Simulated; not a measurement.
# BFH₄OSi: reading failed and doubtful runs

3 inputs were typed for BFH₄OSi. Each is run as it stands; the log then has to tell whether the result can be used.

Program: an electronic-structure code, Gaussian basis. Level of theory: the settings change from run to run. These are calculated values, not measurements.

## (1) The geometry

An earlier PBE0-D4 in a triple-zeta def2 set relaxation fixed the geometry.

SMILES `BO[SiH2]F`, 8 atoms, charge 0, spin multiplicity 1.

Atoms are counted from 1 here; the program's logs count them from 0.

Bond lengths: B1–O2 1.352 Å, B1–H5 1.197 Å, B1–H6 1.203 Å, O2–Si3 1.641 Å, Si3–F4 1.589 Å, Si3–H7 1.479 Å, Si3–H8 1.474 Å. Angles: O2–B1–H5 118.0°, O2–B1–H6 119.8°, H5–B1–H6 122.2°, B1–O2–Si3 132.4°, O2–Si3–F4 107.9°, O2–Si3–H7 110.5°, O2–Si3–H8 108.0°, F4–Si3–H7 108.2°, F4–Si3–H8 108.2°, H7–Si3–H8 114.0°.

## (2) Attempt 1

File in.yaml:

```yaml
crystal:
  periodic: [false, false, false]
  atoms:
    - {symbol: B, position_ang: [-0.947617, 1.406188, -0.422912]}
    - {symbol: O, position_ang: [-0.688451, -0.074290, -0.180471]}
    - {symbol: Si, position_ang: [0.676880, -1.126362, 0.080610]}
    - {symbol: F, position_ang: [1.069705, -1.701681, -1.234576]}
    - {symbol: H, position_ang: [-1.894686, 1.947799, -0.810078]}
    - {symbol: H, position_ang: [0.179004, 2.184349, 0.007334]}
    - {symbol: H, position_ang: [1.733045, -0.385500, 0.883754]}
    - {symbol: H, position_ang: [0.046771, -1.800901, 1.029570]}
basis:
  gaussian: {orbitals: STO-3G, final_grid: {core_spheres: 1, valence_spheres: 1, degree: 3}}
hamiltonian: {xc: {name: PBE}}
scf: {lower_state_search: light}
output: {forces: true}
```

Started as:

```sh
> dft run in.yaml --threads 2 --pin off --events-out ev --progress --plain --max-ram 4352MiB
```

Output, shortened:

```text
Functional definition: PBE
  name "PBE"
  cite "Perdew, Burke & Ernzerhof, Phys. Rev. Lett. 77, 3865 (1996) doi:10.1103/PhysRevLett.77.3865"
  parent pbe
[...]
360 factors; integrals over basis functions are off by at most 4.4e-5 eV
[...]
mean field -13173.80986137 eV, -484.1285828762 hartree, gradient 1.7e-5 eV, S^2 0.000000; 0 other end points of the search recorded, 0 dependent functions left out
[...]
reference -13173.80990132 eV, -484.1285843445 hartree; 20, 20 occupied and 8, 8 virtual orbitals, 360 factors
Total energy: -13173.80990132 eV, -484.1285843445 hartree
Atom 0 at    -0.947617     1.406188    -0.422912 Å, force     8.525052     1.208109    -0.510027 eV/Å
Atom 1 at    -0.688451    -0.074290    -0.180471 Å, force     4.781656    -4.073233     3.325489 eV/Å
Atom 2 at     0.676880    -1.126362     0.080610 Å, force    -6.658135     2.541954     4.561861 eV/Å
Atom 3 at     1.069705    -1.701681    -1.234576 Å, force     0.538092     6.545575     1.009951 eV/Å
Atom 4 at    -1.894686     1.947799    -0.810078 Å, force     1.358527    -1.335892     1.303552 eV/Å
Atom 5 at     0.179004     2.184349     0.007334 Å, force    -5.697878    -3.868023    -3.156283 eV/Å
Atom 6 at     1.733045    -0.385500     0.883754 Å, force    -1.321538    -0.296073    -5.083430 eV/Å
Atom 7 at     0.046771    -1.800901     1.029570 Å, force    -1.525776    -0.722416    -1.451113 eV/Å
Dipole moment:     0.375238    -0.251112     0.232146 e Å
```

Wall time 0.25 s (2 threads of Arm Neoverse V1, shared host).

What is wrong: It ended without an error, which proves nothing about the input. The integration grid is far too coarse. Its coordinates are also moved off the relaxed structure. Its energy carries the error of the grid. To mend it, drop final_grid and take the default grid.

## (3) Attempt 2

File in.yaml:

```yaml
crystal:
  periodic: [false, false, false]
  atoms:
    - {symbol: B, position_ang: [-0.781782, 1.310480, -0.304509]}
    - {symbol: O, position_ang: [-0.684136, -0.035837, -0.234360]}
    - {symbol: Si, position_ang: [0.530440, -1.034018, 0.237327]}
    - {symbol: F, position_ang: [1.130904, -1.719955, -1.064459]}
    - {symbol: H, position_ang: [-1.798889, 1.778510, -0.727765]}
    - {symbol: H, position_ang: [0.136773, 1.996320, 0.059282]}
    - {symbol: H, position_ang: [1.609141, -0.262563, 0.891786]}
    - {symbol: H, position_ang: [-0.050353, -2.090039, 1.086798]}
basis:
  gaussian: {orbitals: def2-TZVPD, fitting: {mean_field: cc-pVTZ-jkfit}}
hamiltonian: {xc: {name: wB97M-V}, dispersion: rvv10}
output: {forces: true}
```

The command is unchanged.

Output:

```text
Error: invalid value for `hamiltonian.dispersion`: this functional's text states its nonlocal part
```

Run time: 0.05 s. Hardware: 2 threads of Arm Neoverse V1, shared host.

**Diagnosis.** The program refused the input. The dispersion term doesn't go with the functional. To mend it, leave the dispersion key out, since this functional holds its own nonlocal correlation.

## (4) Attempt 3

File in.yaml:

```yaml
crystal:
  periodic: [false, false, false]
  atoms:
    - {symbol: B, position_ang: [-1.477354, 2.476449, -0.575439]}
    - {symbol: O, position_ang: [-1.292829, -0.067722, -0.442876]}
    - {symbol: Si, position_ang: [1.002387, -1.954012, 0.448484]}
    - {symbol: F, position_ang: [2.137100, -3.250245, -2.011538]}
    - {symbol: H, position_ang: [-3.399409, 3.360899, -1.375278]}
    - {symbol: H, position_ang: [0.258464, 3.772499, 0.112027]}
    - {symbol: H, position_ang: [3.040836, -0.496172, 1.685231]}
    - {symbol: H, position_ang: [-0.095153, -3.949602, 2.053752]}
basis:
  gaussian: {orbitals: aug-pcseg-2}
hamiltonian: {xc: {name: BLYP}, dispersion: d3bjatm}
```

Launched as before.

Output, shortened:

```text
Functional definition: BLYP
  name "BLYP"
  cite "Becke, Phys. Rev. A 38, 3098 (1988) doi:10.1103/PhysRevA.38.3098"
  cite "Lee, Yang & Parr, Phys. Rev. B 37, 785 (1988) doi:10.1103/PhysRevB.37.785"
[...]
1168 factors; their error is unknown
[...]
mean field -13363.05735439 eV, -491.0832999684 hartree, gradient 1.4e-5 eV, S^2 0.000000; 10 other end points of the search recorded, 0 dependent functions left out
reference -13363.05798859 eV, -491.0833232746 hartree; 20, 20 occupied and 260, 260 virtual orbitals, 1168 factors
Total energy: -13363.32020075 eV, -491.0929593939 hartree
```

It took 27 s on 2 threads of Arm Neoverse V1, shared host; peak memory 0.46 GiB.

What is wrong: The run converged, but a converged run isn't a right one. The coordinates are in bohr but typed as ångström. The shortest distance is 2.26 Å (B1–H5), against 1.20 Å in the relaxed molecule. Its energy is no property of the relaxed molecule. Fix: take the coordinates from the file in ångström.

## (5) Summary

| attempt | level | ended | cause | time |
| --- | --- | --- | --- | --- |
| 1 | PBE/STO-3G | converged | the integration grid is far too coarse | 0.25 s |
| 2 | wB97M-V/def2-TZVPD | refused | the dispersion term doesn't go with the functional | 0.05 s |
| 3 | BLYP/aug-pcseg-2 | converged | the coordinates are in bohr but typed as ångström | 27 s |

**Reading.** 2 converged, 1 refused. A refusal costs next to no computing time. The dangerous case is the input that converges on a wrong geometry, charge, spin, basis or grid: often only a look at the input shows it.
